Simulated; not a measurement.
# SrCd: two normal modes frozen in

Aim: map the energy of SrCd (Pm-3m, No. 221; 2 atoms in the cell) over two coordinates, and find its wells, ridges and stiffness.

Method: DFT LDA, scalar-relativistic, plane waves, PAW.

1 further run of the same task is left out (set aside as unsound or not needed).

## (1) The starting structure

Symmetry: Pm-3m, No. 221, cubic system. Conventional cell: a = 4.003 Å, b = 4.003 Å, c = 4.003 Å, α = 90.00°, β = 90.00°, γ = 90.00°. Sr (site symmetry m-3m) has 8 Cd at 3.47 Å as nearest neighbours. Around Cd (site symmetry m-3m) lie 8 Sr at 3.47 Å.

Coordinates:

```
CELL_PARAMETERS angstrom
4.00300 0.00000 0.00000
0.00000 4.00300 0.00000
0.00000 0.00000 4.00300
ATOMIC_POSITIONS crystal
Sr 0.50000 0.50000 0.50000
Cd 0.00000 0.00000 0.00000
```

Source of the structure: the Crystallography Open Database.

## (2) Quick check of gap, pressure and forces

File input.yaml:

```yaml
crystal:
  lattice:
    - [4.003, 0.0, 0.0]
    - [0.0, 4.003, 0.0]
    - [0.0, 0.0, 4.003]
  atoms:
    - { symbol: Sr, position: [0.5, 0.5, 0.5] }
    - { symbol: Cd, position: [0.0, 0.0, 0.0] }
basis:
  ecutwfc: 420
kpoints:
  mp_grid: { grid: [4, 4, 4] }
hamiltonian:
  xc: lda
scf:
  occupations: { method: gaussian, width: 0.1 }
output:
  forces: true
  stress: true
  eigenvalues: true
```

Started as:

```console
$ dft run input.yaml --threads 1 --pin off --max-ram 2048MiB --backend cpu --events-out ev --progress --plain --runs-dir out
```

The program printed, shortened:

```text
[...]
SCF converged after 6 iterations
Free energy (F): -11562.779212 eV
[...]
E sigma→0 (E₀):  -11562.775444 eV
Entropy (-TS):   -0.007536 eV (-3.768 meV/atom)
Fermi energy:    9.021289 eV
[...]
--- Forces (eV/Å), atoms counted from 1 ---
  atom   1  Sr    -0.00000000    -0.00000000     0.00000000
  atom   2  Cd     0.00000000     0.00000000    -0.00000000
[...]
--- Stress (GPa, compression-positive) ---
       -1.591240      -0.000000      -0.000000
       -0.000000      -1.591240       0.000000
       -0.000000       0.000000      -1.591240
  P = ⅓ Tr σ = -1.5912 GPa (-15.912 kbar)
--- Band table (eV; the first three rows and the last of 10) ---
  k-point 0: bands = ["-93.5040", "-54.6237", "-54.6237", "-54.6237", "-26.7577", "-8.7194", "-8.7194", "-8.7194", "0.3191", "0.3191", "0.4701", "0.4701", "0.4701", "3.0645", "10.2397", "10.2397", "12.8718", "12.8718", "12.8718"]
[...]
```

It took 0.42 s on 1 thread of AMD EPYC 9R45 (Zen 5), shared host; peak memory 0.31 GiB.

From the probe: pressure -1.6 GPa, largest force 0.00 eV/Å, gap on this mesh none (metal). By this gap the next run takes a mesh of 10×10×10.

## (3) The relaxation

input.yaml: that of step 2 with these lines changed.

```diff
@@ -11,3 +11,3 @@
 kpoints:
-  mp_grid: { grid: [4, 4, 4] }
+  mp_grid: { grid: [10, 10, 10] }
 hamiltonian:
@@ -20 +20,10 @@
   eigenvalues: true
+  write_density: true
+  write_potential: true
+  elf: true
+  volumetric_format: npy
+relax:
+  adjacent_minimum: "off"
+  f_tol: 0.005
+  max_steps: 80
+  cell: { stress_tol: 0.05 }
```

Started as:

```console
$ dft run input.yaml --threads 1 --pin off --max-ram 2048MiB --backend cpu --events-out ev --progress --plain --runs-dir out
```

The program printed:

```text
Warning: RAYON_NUM_THREADS=1 ignored (pool sized by the plan → 1); use --threads N
Engine: dft, x86_64-unknown-linux-gnu
Pseudopotentials: kind: paw
Pseudopotential: Sr, paw, valence charge 10, recommended cutoff 420 eV (normal), Sr.paw
Pseudopotential: Cd, paw, valence charge 20, recommended cutoff 420 eV (normal), Cd.paw
Functional definition: SPW92
  exchange = slater_x
  correlation = pw_c
Crystal: 2 atoms, lattice volume = 64.144 Å³
Basis set: ecut = 420 eV, 1237 PW (Γ)
Bands: 19, of which v1, the nominal top of the filled ones, is band 15 counted from 1 (14 counted from 0)
Symmetry: 48 space group operations
Space group: Pm-3m (ITA 221), of the structure as read, at distance tolerance 4.0e-5 Å
k-points: 56 of 1000
Non-local potential: Sr, projectors of the file, l = 0: 3, l = 1: 2, l = 2: 2
Non-local potential: Cd, projectors of the file, l = 0: 3, l = 1: 2, l = 2: 2, l = 3: 1
PAW form: soft (Blöchl's): semilocal exchange-correlation on the pseudo side does not see the compensation charge
PAW frozen core: Sr, regenerated for the run's functional, and the local potential with it (the file was generated under x = pbe(κ = 0.804, μ = 0.2195149727645171), c = pbe(β = 0.06672455060314922))
PAW frozen core: Cd, regenerated for the run's functional, and the local potential with it (the file was generated under x = pbe(κ = 0.804, μ = 0.2195149727645171), c = pbe(β = 0.06672455060314922))
PAW one-centre angular grid: Sr, 110 points (default); XC on 64 Gauss nodes
PAW one-centre angular grid: Cd, 590 points (default); XC on 64 Gauss nodes
Initial density: superposition of atomic densities (neutral atoms: chi_scale 0, normalization atom), corrected by the library's trained network
Initial wavefunctions: pseudopotential atomic-orbital guess
Functional: x = slater, c = lda
SCF iter   1: F=—  HF=-11562.867846 eV  |F-HF|=—  |Δ(HF+E_count)|=         —  Δρ=5.76e-3  dr2=1.18e-2  ethr=1.77e-3  ⟨swp⟩=5.9  Hψ=5551  notcnv=0
preconditioner: auto → Kerker (q_TF=auto, 2.404 Å⁻¹)  [metal: Δε(μ)=0.081 eV  Ē_g=12.412 eV  σ=0.100 eV  W_gap=0.40  n_scr=18 (ndim 8)  ℏωp=20.7 eV  f_vac=0.000  D(μ)=1.28/eV (n_scr^D=6)]
SCF iter   2: F=—  HF=-11562.866284 eV  |F-HF|=—  |Δ(HF+E_count)|=   1.56e-3  Δρ=2.28e-3  dr2=1.33e-3  ethr=3.92e-5  ⟨swp⟩=2.0  Hψ=1868  notcnv=0
SCF iter   3: F=—  HF=-11562.866064 eV  |F-HF|=—  |Δ(HF+E_count)|=   2.20e-4  Δρ=7.54e-4  dr2=1.82e-4  ethr=4.45e-6  ⟨swp⟩=2.8  Hψ=1710  notcnv=0  defer=2
SCF iter   4: F=—  HF=-11562.866042 eV  |F-HF|=—  |Δ(HF+E_count)|=   2.16e-5  Δρ=9.59e-5  dr2=1.36e-5  ethr=6.08e-7  ⟨swp⟩=2.0  Hψ=1170  notcnv=0  defer=1
SCF iter   5: F=—  HF=-11562.866027 eV  |F-HF|=—  |Δ(HF+E_count)|=   1.47e-5  Δρ=2.53e-5  dr2=6.75e-7  ethr=4.53e-8  ⟨swp⟩=2.8  Hψ=1657  notcnv=0  defer=1
SCF iter   6: F=-11562.866027 eV  HF=-11562.866027 eV  |F-HF|=1.12e-8  |Δ(HF+E_count)|=   1.53e-7  Δρ=7.52e-6  dr2=4.00e-8  ethr=3.33e-10  ⟨swp⟩=12.1  Hψ=8286  notcnv=0
SCF 1 converged in 6 iterations: F = -11562.866027 eV  dr2 = 4.00e-8
relax step   1: F+E_penalty+E_count = -11562.86602729 eV  Δ(F+E_penalty+E_count) = +0.000e0 eV  max|allowed force component| = 2.630e-30 eV/Å  Δτ_max = 0.0000 Å  P = -2.065 GPa  Ω = 64.144 Å³  (6 SCF iters, dr2 threshold 1.00e-7 eV, accepted)
Crystal: 2 atoms, lattice volume = 60.920 Å³
Basis set: ecut = 420 eV, 1213 PW (Γ)
Initial density: handed on by an earlier stage of this run
Initial wavefunctions: those handed on with the density
iter 1 solved again at ethr=3.78e-5 eV; its pass at ethr=3.10e-3 eV (dr2=1.13e-2 eV) is discarded
SCF iter   1: F=—  HF=-11562.899545 eV  |F-HF|=—  |Δ(HF+E_count)|=         —  Δρ=3.26e-3  dr2=1.19e-2  ethr=3.78e-5  ⟨swp⟩=1.0  Hψ=6162  notcnv=0
preconditioner: auto → Kerker (q_TF=auto, 2.424 Å⁻¹)  [metal: Δε(μ)=0.044 eV  Ē_g=12.460 eV  σ=0.100 eV  W_gap=0.23  n_scr=18 (ndim 8)  ℏωp=21.3 eV  f_vac=0.000  D(μ)=1.20/eV (n_scr^D=6)]
SCF iter   2: F=—  HF=-11562.896440 eV  |F-HF|=—  |Δ(HF+E_count)|=   3.10e-3  Δρ=1.44e-3  dr2=3.10e-3  ethr=3.78e-5  ⟨swp⟩=2.0  Hψ=1338  notcnv=0
SCF iter   3: F=—  HF=-11562.895347 eV  |F-HF|=—  |Δ(HF+E_count)|=   1.09e-3  Δρ=5.84e-4  dr2=5.64e-4  ethr=1.03e-5  ⟨swp⟩=2.0  Hψ=1208  notcnv=0
SCF iter   4: F=—  HF=-11562.895142 eV  |F-HF|=—  |Δ(HF+E_count)|=   2.05e-4  Δρ=2.09e-4  dr2=2.88e-5  ethr=1.88e-6  ⟨swp⟩=2.0  Hψ=1454  notcnv=0
SCF iter   5: F=—  HF=-11562.895141 eV  |F-HF|=—  |Δ(HF+E_count)|=   3.70e-7  Δρ=8.23e-5  dr2=3.56e-6  ethr=9.59e-8  ⟨swp⟩=2.8  Hψ=1866  notcnv=0
SCF iter   6: F=-11562.895141 eV  HF=-11562.895141 eV  |F-HF|=3.66e-8  |Δ(HF+E_count)|=   8.54e-7  Δρ=1.13e-5  dr2=1.04e-7  ethr=6.67e-10  ⟨swp⟩=9.8  Hψ=8870  notcnv=0
SCF 2 converged in 6 iterations: F = -11562.895141 eV  dr2 = 1.04e-7
relax step   2: F+E_penalty+E_count = -11562.89514058 eV  Δ(F+E_penalty+E_count) = -2.911e-2 eV  max|allowed force component| = 9.861e-31 eV/Å  Δτ_max = 0.0000 Å  P = -0.744 GPa  Ω = 60.920 Å³  energy of the carried Pulay correction = +2.072e-4 eV  (6 SCF iters, dr2 threshold 2.00e-7 eV, accepted)
Crystal: 2 atoms, lattice volume = 59.242 Å³
Basis set: ecut = 420 eV, 1189 PW (Γ)
iter 1 solved again at ethr=1.15e-5 eV; its pass at ethr=3.10e-3 eV (dr2=3.44e-3 eV) is discarded
SCF iter   1: F=—  HF=-11562.900008 eV  |F-HF|=—  |Δ(HF+E_count)|=         —  Δρ=1.83e-3  dr2=3.59e-3  ethr=1.15e-5  ⟨swp⟩=1.4  Hψ=6118  notcnv=0
preconditioner: auto → Resta (q_TF=auto, 2.436 Å⁻¹)  ε∞=4.0  [insulator: Δε(μ)=0.113 eV  Ē_g=12.541 eV  σ=0.100 eV  W_gap=0.52  n_scr=18 (ndim 8)  ℏωp=21.6 eV  f_vac=0.000  D(μ)=1.10/eV (n_scr^D=6)  ε∞_Penn≈4.0]
SCF iter   2: F=—  HF=-11562.898877 eV  |F-HF|=—  |Δ(HF+E_count)|=   1.13e-3  Δρ=6.73e-4  dr2=4.33e-4  ethr=1.15e-5  ⟨swp⟩=2.0  Hψ=1452  notcnv=0
SCF iter   3: F=—  HF=-11562.898706 eV  |F-HF|=—  |Δ(HF+E_count)|=   1.71e-4  Δρ=2.65e-4  dr2=7.04e-5  ethr=1.44e-6  ⟨swp⟩=2.0  Hψ=1176  notcnv=0
SCF iter   4: F=—  HF=-11562.898675 eV  |F-HF|=—  |Δ(HF+E_count)|=   3.15e-5  Δρ=5.56e-5  dr2=1.40e-6  ethr=2.35e-7  ⟨swp⟩=2.0  Hψ=1440  notcnv=0
SCF iter   5: F=-11562.898675 eV  HF=-11562.898675 eV  |F-HF|=3.94e-8  |Δ(HF+E_count)|=   1.01e-7  Δρ=1.09e-5  dr2=5.67e-8  ethr=6.67e-10  ⟨swp⟩=11.9  Hψ=8705  notcnv=0
SCF 3 converged in 5 iterations: F = -11562.898675 eV  dr2 = 5.67e-8
relax step   3: F+E_penalty+E_count = -11562.89867452 eV  Δ(F+E_penalty+E_count) = -3.534e-3 eV  max|allowed force component| = 3.944e-31 eV/Å  Δτ_max = 0.0000 Å  P = +0.113 GPa  Ω = 59.242 Å³  energy of the carried Pulay correction = +3.193e-4 eV  (5 SCF iters, dr2 threshold 2.00e-7 eV, accepted)
Crystal: 2 atoms, lattice volume = 59.458 Å³
iter 1 solved again at ethr=1.06e-7 eV; its pass at ethr=3.10e-3 eV (dr2=3.19e-5 eV) is discarded
SCF iter   1: F=—  HF=-11562.898755 eV  |F-HF|=—  |Δ(HF+E_count)|=         —  Δρ=2.36e-4  dr2=6.02e-5  ethr=1.06e-7  ⟨swp⟩=2.0  Hψ=5988  notcnv=0
eigensolver tolerance schedule calibrated: the retry pair's looser diagonalisation under-reported the residual by θ = 0.47 (0.11/decade); ethr = c·dr2/N_el runs at the constant in force after the calibration composes with the one it found (an armed cap, an earlier calibration), c = 9.0e-2
preconditioner: auto → Kerker (q_TF=auto, 2.434 Å⁻¹)  [metal: Δε(μ)=0.101 eV  Ē_g=12.587 eV  σ=0.100 eV  W_gap=0.48  n_scr=18 (ndim 8)  ℏωp=21.5 eV  f_vac=0.000  D(μ)=1.12/eV (n_scr^D=6)]
SCF iter   2: F=—  HF=-11562.898739 eV  |F-HF|=—  |Δ(HF+E_count)|=   1.58e-5  Δρ=1.05e-4  dr2=1.52e-5  ethr=1.06e-7  ⟨swp⟩=2.0  Hψ=1452  notcnv=0
SCF iter   3: F=—  HF=-11562.898734 eV  |F-HF|=—  |Δ(HF+E_count)|=   5.42e-6  Δρ=4.24e-5  dr2=2.85e-6  ethr=4.57e-8  ⟨swp⟩=2.2  Hψ=1277  notcnv=0
SCF iter   4: F=—  HF=-11562.898733 eV  |F-HF|=—  |Δ(HF+E_count)|=   1.13e-6  Δρ=1.32e-5  dr2=1.25e-7  ethr=8.55e-9  ⟨swp⟩=2.0  Hψ=1451  notcnv=0
SCF iter   5: F=-11562.898733 eV  HF=-11562.898733 eV  |F-HF|=5.23e-9  |Δ(HF+E_count)|=   4.10e-8  Δρ=4.17e-6  dr2=9.28e-9  ethr=9.65e-11  ⟨swp⟩=9.6  Hψ=7115  notcnv=0
SCF 4 converged in 5 iterations: F = -11562.898733 eV  dr2 = 9.28e-9
relax step   4: F+E_penalty+E_count = -11562.89873285 eV  Δ(F+E_penalty+E_count) = -5.833e-5 eV  max|allowed force component| = 7.889e-31 eV/Å  Δτ_max = 0.0000 Å  P = -0.005 GPa  Ω = 59.458 Å³  energy of the carried Pulay correction = +3.047e-4 eV  (5 SCF iters, dr2 threshold 3.22e-8 eV, accepted)
Initial wavefunctions: pseudopotential atomic-orbital guess (no wavefunctions were taken with the density)
iter 1 solved again at ethr=1.50e-7 eV; its pass at ethr=3.10e-3 eV (dr2=4.50e-5 eV) is discarded
SCF iter   1: F=—  HF=-11562.898413 eV  |F-HF|=—  |Δ(HF+E_count)|=         —  Δρ=8.36e-5  dr2=7.11e-7  ethr=1.50e-7  ⟨swp⟩=4.1  Hψ=8874  notcnv=0
preconditioner: auto → Kerker (q_TF=auto, 2.434 Å⁻¹)  [metal: Δε(μ)=0.102 eV  Ē_g=12.581 eV  σ=0.100 eV  W_gap=0.48  n_scr=18 (ndim 8)  ℏωp=21.5 eV  f_vac=0.000  D(μ)=1.12/eV (n_scr^D=6)]
SCF iter   2: F=—  HF=-11562.898404 eV  |F-HF|=—  |Δ(HF+E_count)|=   8.39e-6  Δρ=3.91e-5  dr2=1.74e-7  ethr=2.37e-9  ⟨swp⟩=2.0  Hψ=1840  notcnv=0
SCF iter   3: F=—  HF=-11562.898404 eV  |F-HF|=—  |Δ(HF+E_count)|=   2.04e-8  Δρ=1.08e-5  dr2=1.52e-8  ethr=5.81e-10  ⟨swp⟩=1.5  Hψ=1437  notcnv=0
SCF iter   4: F=—  HF=-11562.898404 eV  |F-HF|=—  |Δ(HF+E_count)|=   2.58e-9  Δρ=9.56e-7  dr2=3.61e-10  ethr=5.05e-11  ⟨swp⟩=2.2  Hψ=1472  notcnv=0
SCF iter   5: F=—  HF=-11562.898404 eV  |F-HF|=—  |Δ(HF+E_count)|=  4.00e-11  Δρ=1.59e-7  dr2=2.48e-11  ethr=1.20e-12  ⟨swp⟩=2.5  Hψ=1860  notcnv=0
SCF iter   6: F=-11562.898404 eV  HF=-11562.898404 eV  |F-HF|=0.00e0  |Δ(HF+E_count)|=  3.64e-12  Δρ=4.65e-8  dr2=2.04e-12  ethr=1.00e-12  ⟨swp⟩=6.8  Hψ=5118  notcnv=0
SCF 5 converged in 6 iterations: F = -11562.898404 eV  dr2 = 2.04e-12
relax step   5: F+E_penalty+E_count = -11562.89840442 eV  Δ(F+E_penalty+E_count) = +3.284e-4 eV  max|allowed force component| = 7.889e-31 eV/Å  Δτ_max = 0.0000 Å  P = -0.005 GPa  Ω = 59.458 Å³  stress off target by 4.63e-3 GPa  SCF on the basis re-selected at this cell (its energy is not comparable with the rows above)  (6 SCF iters)
basis re-selected at this cell: Δ(F+E_penalty+E_count) = +3.284e-4 eV, ΔP = +0.000 GPa vs the last step (what re-selecting the basis moved, of the pressure what is left beyond the Pulay correction that the steps carried, after the strain that the cell walked since its last selection, with what the two solves' SCF thresholds leave and, on support functions, any second-order correction that the steps lacked; it is no measure of the basis error at this ecutwfc). This SCF's stress stands 4.63e-3 GPa from its target on what of the cell is left free (relax.cell.stress_tol is 5.00e-2 GPa) and its largest allowed force component is 7.89e-31 eV/Å (relax.f_tol is 5.00e-3 eV/Å): within both
SCF converged after 6 iterations
Free energy (F): -11562.898404 eV
Harris-Foulkes:  -11562.898404 eV  (|F-HF|=0.00e0)
Internal energy: -11562.892810 eV  (E = F + TS)
E sigma→0 (E₀):  -11562.895607 eV
Entropy (-TS):   -0.005595 eV (-2.797 meV/atom)
Fermi energy:    9.797302 eV
--- Per-component energies (eV) ---
  E_band       = -563.659107
  E_kinetic    = 751.193111
  E_local      = -4328.506676  (includes V_loc(G=0)·N_el)
  E_nonlocal   = 244.859901
  E_hartree    = 1867.180368
  E_xc         = -347.461563
  E_vxc        = -383.666478  (∫ρ·V_xc dr)
  E_paw        = -6542.562919  (= ΣΔE_a)
  E_vpaw       = -581.899701  (= ΣTr[D̂ρ^β])
  E_aug_tail   = 0.000009  (compensation charges beyond the density's cutoff)
  E_ewald      = -3208.655745
  E_core_change = 1.060704  (= ΣΔE_core)
  E_smearing   = -0.005595  (= −TS)
  E_closure    = 0.000000  (closes the sum)
  Σ components = -11562.898404   (vs F -11562.898404, Δ=0.00e0)
--- Forces (eV/Å), atoms counted from 1 ---
  atom   1  Sr    -0.00000000     0.00000000    -0.00000000
  atom   2  Cd     0.00000000     0.00000000    -0.00000000
  max |Σ_I F_I| component: 2.63e-30 eV/Å
--- Stress (GPa, compression-positive) ---
       -0.004630       0.000000      -0.000000
        0.000000      -0.004630       0.000000
       -0.000000       0.000000      -0.004630
  P = ⅓ Tr σ = -0.0046 GPa (-0.046 kbar)
--- Band table (eV; the first three rows and the last of 56) ---
  k-point 0: bands = ["-92.6869", "-53.8063", "-53.8063", "-53.8063", "-25.6768", "-7.6365", "-7.6365", "-7.6365", "1.0936", "1.0936", "1.2846", "1.2846", "1.2846", "3.7236", "11.1411", "11.1411", "14.0390", "14.0390", "14.0390"]
  k-point 1: bands = ["-92.6869", "-53.8064", "-53.8063", "-53.8063", "-25.6751", "-7.6673", "-7.6344", "-7.6344", "1.0970", "1.1141", "1.2814", "1.2814", "1.2860", "3.8519", "10.9761", "11.1703", "13.6423", "13.6423", "13.7641"]
  k-point 2: bands = ["-92.6869", "-53.8066", "-53.8063", "-53.8063", "-25.6708", "-7.7466", "-7.6288", "-7.6288", "1.1060", "1.1678", "1.2732", "1.2732", "1.2899", "4.2265", "10.2806", "11.2505", "13.0273", "13.0273", "13.7490"]
  k-point 55: bands = ["-92.6868", "-53.8069", "-53.8069", "-53.8069", "-25.6264", "-7.8580", "-7.8580", "-7.8580", "1.1999", "1.1999", "1.1999", "1.4427", "1.4427", "8.8742", "8.8742", "8.8742", "9.0880", "14.8767", "14.8767"]
--- Relaxed structure (4 steps of the walk, 4 accepted, 1 SCFs on fresh bases) ---
  F+E_penalty+E_count = -11562.89840442 eV   max|allowed force component| = 7.889e-31 eV/Å   (the final SCF, on the basis selected at the relaxed cell)
  cell:  # Å, volume = 59.4582 Å³
    - [3.9030482495890118, -3.932106969790607e-34, 1.2839532962581574e-34]
    - [-9.067920154823237e-34, 3.9030482495890118, 1.925929944387236e-34]
    - [-1.283953296258157e-34, 1.925929944387236e-34, 3.9030482495890118]
  atoms:
    - { symbol: Sr, position: [0.5, 0.5, 0.5] }
    - { symbol: Cd, position: [5.127862346617052e-47, -6.014020560786223e-36, 2.0046735202638568e-36] }
```

It took 6.3 s on 1 thread of AMD EPYC 9R45 (Zen 5), shared host; peak memory 0.39 GiB.

Step by step:

| step | E - E(step 1) (eV/cell) | largest force component (eV/Å) | pressure (GPa) | volume (Å³) |
| --- | --- | --- | --- | --- |
| 1 | 0.0000 | 0.0000 | -2.06 | 64.14 |
| 2 | -0.0291 | 0.0000 | -0.74 | 60.92 |
| 3 | -0.0326 | 0.0000 | 0.11 | 59.24 |
| 4 | -0.0327 | 0.0000 | -0.01 | 59.46 |
| 5 | -0.0324 | 0.0000 | 0.00 | 59.46 |

Step 1 is the start. Step 5 repeats the geometry before it on a plane-wave basis chosen anew for that cell, so its energy need not be comparable with the rows above.

|  | before | after | change |
| --- | --- | --- | --- |
| a (Å) | 4.003 | 3.903 | -2.5 % |
| b (Å) | 4.003 | 3.903 | -2.5 % |
| c (Å) | 4.003 | 3.903 | -2.5 % |
| volume (Å³/atom) | 32.07 | 29.73 | -7.3 % |
| shortest distance (Å) | 3.467 | 3.380 | -2.5 % |
| space group (0.01 Å) | Pm-3m | Pm-3m | same |

The run keeps the 48 symmetry operations of the start, so it could not have lowered the symmetry.

Density in a lattice plane of the grid's cell (edges 3.90 and 3.90 Å, at 0.500 of the third edge), which holds Sr.

Ten even steps from '0' (0.05 e/Å³) to '9' (2.74 e/Å³):
```
000000000000000000000000
000000000000000000000000
000000000000000000000000
000000000000000000000000
000000000111211100000000
000000011234543211000000
000000013578887531000000
000000135799999753100000
000000147997679974100000
000000247986368974200000
000000147997679974100000
000000135799999753100000
000000013578887531000000
000000011234543211000000
000000000111211100000000
000000000000000000000000
000000000000000000000000
000000000000000000000000
000000000000000000000000
000000000000000000000000
```
Columns run along the first of these edges and rows up along the second, over one cell in 24 and 20 even steps from the bottom left corner. Atoms in the plane (fractional): Sr at (0.50, 0.50).

ELF in the same plane.

Values, 12 rows by 12 columns:
```
0.38 0.37 0.32 0.21 0.10 0.06 0.05 0.06 0.10 0.21 0.32 0.37
0.36 0.32 0.21 0.10 0.09 0.13 0.17 0.13 0.09 0.10 0.21 0.32
0.28 0.21 0.10 0.10 0.35 0.64 0.74 0.64 0.35 0.10 0.10 0.21
0.17 0.10 0.09 0.35 0.76 0.85 0.84 0.85 0.76 0.35 0.09 0.10
0.09 0.06 0.13 0.64 0.85 0.68 0.39 0.68 0.85 0.64 0.13 0.06
0.07 0.05 0.17 0.74 0.84 0.39 0.00 0.39 0.84 0.74 0.17 0.05
0.09 0.06 0.13 0.64 0.85 0.68 0.39 0.68 0.85 0.64 0.13 0.06
0.17 0.10 0.09 0.35 0.76 0.85 0.84 0.85 0.76 0.35 0.09 0.10
0.28 0.21 0.10 0.10 0.35 0.64 0.74 0.64 0.35 0.10 0.10 0.21
0.36 0.32 0.21 0.10 0.09 0.13 0.17 0.13 0.09 0.10 0.21 0.32
0.38 0.37 0.32 0.21 0.10 0.06 0.05 0.06 0.10 0.21 0.32 0.37
0.38 0.38 0.36 0.28 0.17 0.09 0.07 0.09 0.17 0.28 0.36 0.38
```
Columns run along the first of these edges and rows up along the second, over one cell in 12 and 12 even steps from the bottom left corner. Atoms in the plane (fractional): Sr at (0.50, 0.50).

Both are smooth fields of the valence electrons: close to the nuclei they are not physical.

(Part 1 of 3 ends here.)
